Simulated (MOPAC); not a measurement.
# C8H16O2 (isopropyl valerate) at PM3

Aim: the adiabatic ionisation energy of C8H16O2 (isopropyl valerate) at PM3, from 2 runs. 

The calculation is run with MOPAC 23.2.5.

18 further runs of the same task are left out: 4 that didn't finish, 14 set aside as unsound or not needed.

**Experimental background.**

From CRC Handbook of Chemistry and Physics, for the gas at 298.15 K: heat of formation -130.2 kcal/mol.

The results are compared with them further down.

### Step 1. The structure to begin with

C8H16O2 has 26 atoms, charge 0, and is taken as a singlet. As SMILES, `CCCCC(=O)OC(C)C`. All atoms were displaced at random from a relaxed shape. The run starts from this shape.

Some bond lengths: C1–C2 1.543 Å, C2–C3 1.533 Å, C3–C4 1.531 Å, C4–C5 1.502 Å, C5–O6 1.186 Å, C5–O7 1.323 Å, O7–C8 1.447 Å, C8–C9 1.521 Å, C8–C10 1.534 Å, C1–H11 1.078 Å, C1–H12 1.122 Å, C1–H13 1.099 Å, C2–H14 1.064 Å, C2–H15 1.079 Å, C3–H16 1.093 Å, C3–H17 1.069 Å. Some angles: C1–C2–C3 110.7°, C2–C3–C4 111.4°, C3–C4–C5 111.3°, C4–C5–O6 126.3°, C4–C5–O7 109.6°, O6–C5–O7 124.1°, C5–O7–C8 117.7°, O7–C8–C9 107.4°, O7–C8–C10 109.5°, C9–C8–C10 112.6°.

### Step 2. A geometry optimisation at PM3

job.mop

```
PM3 PRECISE EF GRADIENTS DISP CYCLES=300 GNORM=0.05 THREADS=1 AUX(PRECISION=6)
C8H16O2 optimise

C     -1.358367    -2.554864    -1.982001
C     -1.471676    -1.082665    -1.535722
C     -0.237648    -0.286466    -1.976931
C     -0.359932     1.190861    -1.592179
C     -0.412886     1.364537    -0.101317
O     -1.331228     1.777406     0.525019
O      0.745002     1.006261     0.429403
C      0.878846     1.085120     1.867643
C      2.351167     1.308888     2.176831
C      0.330866    -0.198858     2.504265
H     -1.267684    -2.645130    -3.052557
H     -0.452234    -3.018508    -1.509600
H     -2.239167    -3.112821    -1.635701
H     -1.571353    -1.029256    -0.477352
H     -2.361762    -0.658198    -1.972567
H     -0.149722    -0.355201    -3.064394
H      0.651430    -0.696716    -1.548797
H     -1.294342     1.636088    -2.032621
H      0.477628     1.743863    -1.981587
H      0.307723     1.953662     2.232582
H      2.499763     1.419967     3.236752
H      2.929399     0.449125     1.832281
H      2.739781     2.169358     1.672709
H      0.445361    -0.139907     3.566281
H      0.841766    -1.044899     2.120644
H     -0.726793    -0.295707     2.284341
```

Command:

```
$ mopac job.mop
```

job.out:

```text
MOPAC v23.2.5
PM3 CALCULATION RESULTS
[...]
 *  GNORM      - EXIT WHEN GRADIENT NORM DROPS BELOW 0.050
[...]
           Empirical Formula: C8 H16 O2  =    26 atoms
      MOLECULAR POINT GROUP   :   C1
[...]
 CYCLE:     1 TIME:   0.012 TIME LEFT:  2.00D  GRAD.:   174.216 HEAT: -110.3305
[...]
 CYCLE:   154 TIME:   0.008 TIME LEFT:  2.00D  GRAD.:     0.036 HEAT: -118.9860
[...]
     SCF FIELD WAS ACHIEVED
[...]
                              SUM =       -118.98596 KCAL/MOL = FINAL HEAT OF FORMATION
          TOTAL ENERGY            =      -1783.45569 EV
          ELECTRONIC ENERGY       =      -9430.28689 EV
          CORE-CORE REPULSION     =       7646.83120 EV
          COSMO AREA              =        202.68 SQUARE ANGSTROMS
          COSMO VOLUME            =        207.60 CUBIC ANGSTROMS
          GRADIENT NORM           =          0.03628          =       0.00712 PER ATOM
          IONIZATION POTENTIAL    =         11.008389 EV
          HOMO LUMO ENERGIES (EV) =        -11.008  1.107
          NO. OF FILLED LEVELS    =         30
          MOLECULAR WEIGHT        =        144.2132         POINT GROUP:  C1
[...]
                             CARTESIAN COORDINATES
   1    C       -1.593843418    -2.527736429    -2.177833511
   2    C       -1.623920676    -1.072759968    -1.768030420
   3    C       -0.269829438    -0.411968333    -1.975290993
   4    C       -0.274826941     1.059266745    -1.587650560
   5    C       -0.367783975     1.248598280    -0.086814279
   6    O       -1.357048009     1.546115343     0.554096390
   7    O        0.828220079     1.068339639     0.540727145
   8    C        0.908207127     1.177848192     1.973837834
   9    C        2.356410215     1.555318826     2.268775884
  10    C        0.544802779    -0.151502871     2.625636489
  11    H       -1.333235036    -2.645553869    -3.238175124
  12    H       -0.857352507    -3.097904157    -1.595961461
  13    H       -2.571170189    -3.003130514    -2.025569147
[...]
              NET ATOMIC CHARGES AND DIPOLE CONTRIBUTIONS
  ATOM NO.   TYPE          CHARGE      No. of ELECS.   s-Pop       p-Pop
    1          C          -0.108023        4.1080     1.13794     2.97009
    2          C          -0.106793        4.1068     1.15974     2.94705
    3          C          -0.094665        4.0947     1.16034     2.93433
    4          C          -0.101391        4.1014     1.15776     2.94363
    5          C           0.375254        3.6247     1.19841     2.42634
    6          O          -0.383354        6.3834     1.86555     4.51780
    7          O          -0.268349        6.2683     1.83870     4.42965
    8          C           0.090068        3.9099     1.17547     2.73446
    9          C          -0.126924        4.1269     1.14300     2.98393
   10          C          -0.144672        4.1447     1.14658     2.99809
   11          H           0.037082        0.9629     0.96292
   12          H           0.038149        0.9619     0.96185
[...]
 DIPOLE           X         Y         Z       TOTAL
 POINT-CHG.     1.475    -0.609    -0.734     1.757
 HYBRID         0.067    -0.016     0.091     0.114
 SUM            1.542    -0.625    -0.643     1.784
[...]
 * JOB ENDED NORMALLY *
[...]
```

Wall time 1.2 s (1 thread of Arm Neoverse V2, shared host).

Step by step:

```
step  energy from the first frame kept (eV)  largest force (eV/Å)
   0                                 0.0000                3.4791
   7                                -0.3572                0.2568
  14                                -0.3680                0.0923
  21                                -0.3700                0.0419
  28                                -0.3709                0.0198
  35                                -0.3714                0.0125
  42                                -0.3717                0.0093
  49                                -0.3719                0.0088
  56                                -0.3720                0.0062
  63                                -0.3721                0.0126
  70                                -0.3728                0.0125
  77                                -0.3734                0.0183
  84                                -0.3739                0.0082
  91                                -0.3744                0.0103
  98                                -0.3745                0.0041
 105                                -0.3746                0.0053
 112                                -0.3748                0.0090
 119                                -0.3749                0.0037
 126                                -0.3750                0.0099
 133                                -0.3752                0.0164
 140                                -0.3753                0.0027
 147                                -0.3753                0.0062
 153                                -0.3753                0.0006
```

After the run. Some bond lengths: C1–C2 1.512 Å, C2–C3 1.521 Å, C3–C4 1.521 Å, C4–C5 1.516 Å, C5–O6 1.216 Å, C5–O7 1.363 Å, O7–C8 1.440 Å, C8–C9 1.525 Å, C8–C10 1.524 Å, C1–H11 1.098 Å, C1–H12 1.098 Å, C1–H13 1.097 Å, C2–H14 1.109 Å, C2–H15 1.108 Å, C3–H16 1.109 Å, C3–H17 1.108 Å. Some angles: C1–C2–C3 111.3°, C2–C3–C4 112.5°, C3–C4–C5 111.9°, C4–C5–O6 127.1°, C4–C5–O7 112.7°, O6–C5–O7 120.3°, C5–O7–C8 119.8°, O7–C8–C9 105.3°, O7–C8–C10 110.2°, C9–C8–C10 111.1°.

### Step 3. The doublet cation: a structure relaxation at PM3

calc.mop

```
DISP CHARGE=1 UHF GNORM=0.05 CYCLES=300 PM3 AUX(PRECISION=6) THREADS=1
C8H16O2

C     -1.593843 +1    -2.527736 +1    -2.177834 +1
C     -1.623921 +1    -1.072760 +1    -1.768030 +1
C     -0.269829 +1    -0.411968 +1    -1.975291 +1
C     -0.274827 +1     1.059267 +1    -1.587651 +1
C     -0.367784 +1     1.248598 +1    -0.086814 +1
O     -1.357048 +1     1.546115 +1     0.554096 +1
O      0.828220 +1     1.068340 +1     0.540727 +1
C      0.908207 +1     1.177848 +1     1.973838 +1
C      2.356410 +1     1.555319 +1     2.268776 +1
C      0.544803 +1    -0.151503 +1     2.625636 +1
H     -1.333235 +1    -2.645554 +1    -3.238175 +1
H     -0.857353 +1    -3.097904 +1    -1.595961 +1
H     -2.571170 +1    -3.003131 +1    -2.025569 +1
H     -1.928920 +1    -0.983339 +1    -0.706069 +1
H     -2.400166 +1    -0.532053 +1    -2.345607 +1
H      0.025046 +1    -0.499820 +1    -3.040342 +1
H      0.510069 +1    -0.955809 +1    -1.405422 +1
H     -1.124300 +1     1.582873 +1    -2.070553 +1
H      0.643621 +1     1.551055 +1    -1.965471 +1
H      0.227919 +1     1.984756 +1     2.340638 +1
H      2.506508 +1     1.659273 +1     3.351045 +1
H      3.062860 +1     0.795527 +1     1.908244 +1
H      2.632648 +1     2.509204 +1     1.801317 +1
H      0.664601 +1    -0.087462 +1     3.714587 +1
H      1.182370 +1    -0.971650 +1     2.269511 +1
H     -0.497322 +1    -0.430437 +1     2.422492 +1
```

Command:

```
$ mopac calc.mop
```

calc.out:

```text
MOPAC v23.2.5
PM3 CALCULATION RESULTS
[...]
 *  GNORM      - EXIT WHEN GRADIENT NORM DROPS BELOW 0.050
[...]
           Empirical Formula: C8 H16 O2  =    26 atoms
      MOLECULAR POINT GROUP   :   C1
[...]
 CYCLE:     1 TIME:   0.086 TIME LEFT:  2.00D  GRAD.:   139.114 HEAT:  115.5674
[...]
 CYCLE:   108 TIME:   0.008 TIME LEFT:  2.00D  GRAD.:     0.048 HEAT:  110.3547
[...]
     SCF FIELD WAS ACHIEVED
[...]
                              SUM =        110.35467 KCAL/MOL = FINAL HEAT OF FORMATION
          TOTAL ENERGY            =      -1773.51054 EV
          ELECTRONIC ENERGY       =      -9394.07095 EV
          CORE-CORE REPULSION     =       7620.56041 EV
          COSMO AREA              =        203.28 SQUARE ANGSTROMS
          COSMO VOLUME            =        207.10 CUBIC ANGSTROMS
          GRADIENT NORM           =          0.04802          =       0.00942 PER ATOM
          IONIZATION POTENTIAL    =         15.165231 EV
          ALPHA SOMO LUMO (EV)    =        -15.166 -6.076
          BETA  SOMO LUMO (EV)    =        -15.165 -8.581
          NO. OF ALPHA ELECTRONS  =         30
          NO. OF BETA  ELECTRONS  =         29
          MOLECULAR WEIGHT        =        144.2132         POINT GROUP:  C1
[...]
                             CARTESIAN COORDINATES
   1    C       -1.625469459    -2.524656177    -2.245495115
   2    C       -1.656504030    -1.075999710    -1.813428024
   3    C       -0.295340290    -0.423078875    -2.001061969
   4    C       -0.278918793     1.043935177    -1.594161880
   5    C       -0.280978370     1.176973075    -0.079792565
   6    O       -1.365087267     1.332817843     0.562920813
   7    O        0.845543419     1.144472756     0.563607616
   8    C        0.933997037     1.244977560     2.053646057
   9    C        2.397186602     1.566123370     2.278469013
  10    C        0.521822395    -0.070659944     2.679584330
  11    H       -1.360804903    -2.625396312    -3.306793566
  12    H       -0.895962134    -3.107824177    -1.667577901
  13    H       -2.607097916    -2.996478023    -2.107068333
[...]
              NET ATOMIC CHARGES AND DIPOLE CONTRIBUTIONS
  ATOM NO.   TYPE          CHARGE      No. of ELECS.   s-Pop       p-Pop
    1          C          -0.114187        4.1142     1.13729     2.97689
    2          C          -0.098751        4.0988     1.16030     2.93845
    3          C          -0.117261        4.1173     1.16729     2.94997
    4          C          -0.068679        4.0687     1.16984     2.89883
    5          C           0.395054        3.6049     1.23525     2.36969
    6          O           0.074102        5.9259     1.88390     4.04200
    7          O          -0.138773        6.1388     1.83115     4.30762
    8          C           0.116195        3.8838     1.20187     2.68193
    9          C          -0.148199        4.1482     1.14307     3.00513
   10          C          -0.171771        4.1718     1.14762     3.02415
   11          H           0.057287        0.9427     0.94271
   12          H           0.047465        0.9525     0.95254
[...]
 DIPOLE           X         Y         Z       TOTAL
 POINT-CHG.     0.651     2.604     0.672     2.767
 HYBRID        -0.124     0.293     0.349     0.472
 SUM            0.527     2.897     1.021     3.117
[...]
                    (S**2)  =    0.754527
[...]
 * JOB ENDED NORMALLY *
[...]
```

Run time: 0.95 s. Hardware: 1 thread of Arm Neoverse V2, shared host.

Step by step:

```csv
step,energy from the first frame kept (eV),largest force (eV/Å)
0,0.0000,4.6312
5,-0.2093,0.2917
10,-0.2186,0.1686
15,-0.2213,0.0772
20,-0.2221,0.0705
25,-0.2230,0.0438
30,-0.2241,0.0271
35,-0.2245,0.0151
40,-0.2249,0.0305
45,-0.2252,0.0077
50,-0.2253,0.0061
55,-0.2254,0.0126
60,-0.2257,0.0117
65,-0.2258,0.0074
70,-0.2257,0.0342
75,-0.2260,0.0038
80,-0.2260,0.0044
85,-0.2260,0.0028
90,-0.2260,0.0022
95,-0.2260,0.0019
100,-0.2260,0.0011
105,-0.2260,0.0017
107,-0.2260,0.0009
```

After the run. Some bond lengths: C1–C2 1.512 Å, C2–C3 1.521 Å, C3–C4 1.522 Å, C4–C5 1.520 Å, C5–O6 1.270 Å, C5–O7 1.298 Å, O7–C8 1.496 Å, C8–C9 1.515 Å, C8–C10 1.514 Å, C1–H11 1.098 Å, C1–H12 1.098 Å, C1–H13 1.098 Å, C2–H14 1.109 Å, C2–H15 1.109 Å, C3–H16 1.111 Å, C3–H17 1.109 Å. Some angles: C1–C2–C3 111.0°, C2–C3–C4 113.0°, C3–C4–C5 110.5°, C4–C5–O6 121.1°, C4–C5–O7 119.4°, O6–C5–O7 119.6°, C5–O7–C8 122.9°, O7–C8–C9 102.7°, O7–C8–C10 109.7°, C9–C8–C10 112.7°.

### Step 4. Outcome

Level: PM3.

| quantity | value |
| --- | --- |
| run 1, PM3: total energy at the end | -65.54079 Eh |
| run 1, PM3: dipole moment | 1.78 D |
| run 1, PM3: HOMO energy | -11.01 eV |
| run 1, PM3: LUMO energy | 1.11 eV |
| run 1, PM3: HOMO–LUMO gap | 12.11 eV |
| run 1, PM3: heat of formation | -119.0 kcal/mol |
| doublet cation: total energy at the end | -65.17531 Eh |
| doublet cation: HOMO energy (over α and β) | -15.16 eV |
| doublet cation: LUMO energy (over α and β) | -8.58 eV |
| doublet cation: heat of formation | 110.4 kcal/mol |
| doublet cation: ⟨S²⟩ | 0.755 |
| adiabatic ionisation energy (to the doublet cation, no zero-point term) | 9.945 eV |

**Reading.** The adiabatic ionisation energy (to the doublet cation, no zero-point term) is 9.95 eV (229 kcal/mol). The optimisation (run 1, PM3) took 153 steps and changed the energy by -0.375 eV. The measured heat of formation at 298 K is -130.2 kcal/mol (CRC Handbook of Chemistry and Physics); the method is off by +11.2 kcal/mol. The optimisation (doublet cation) took 107 steps and changed the energy by -0.226 eV.
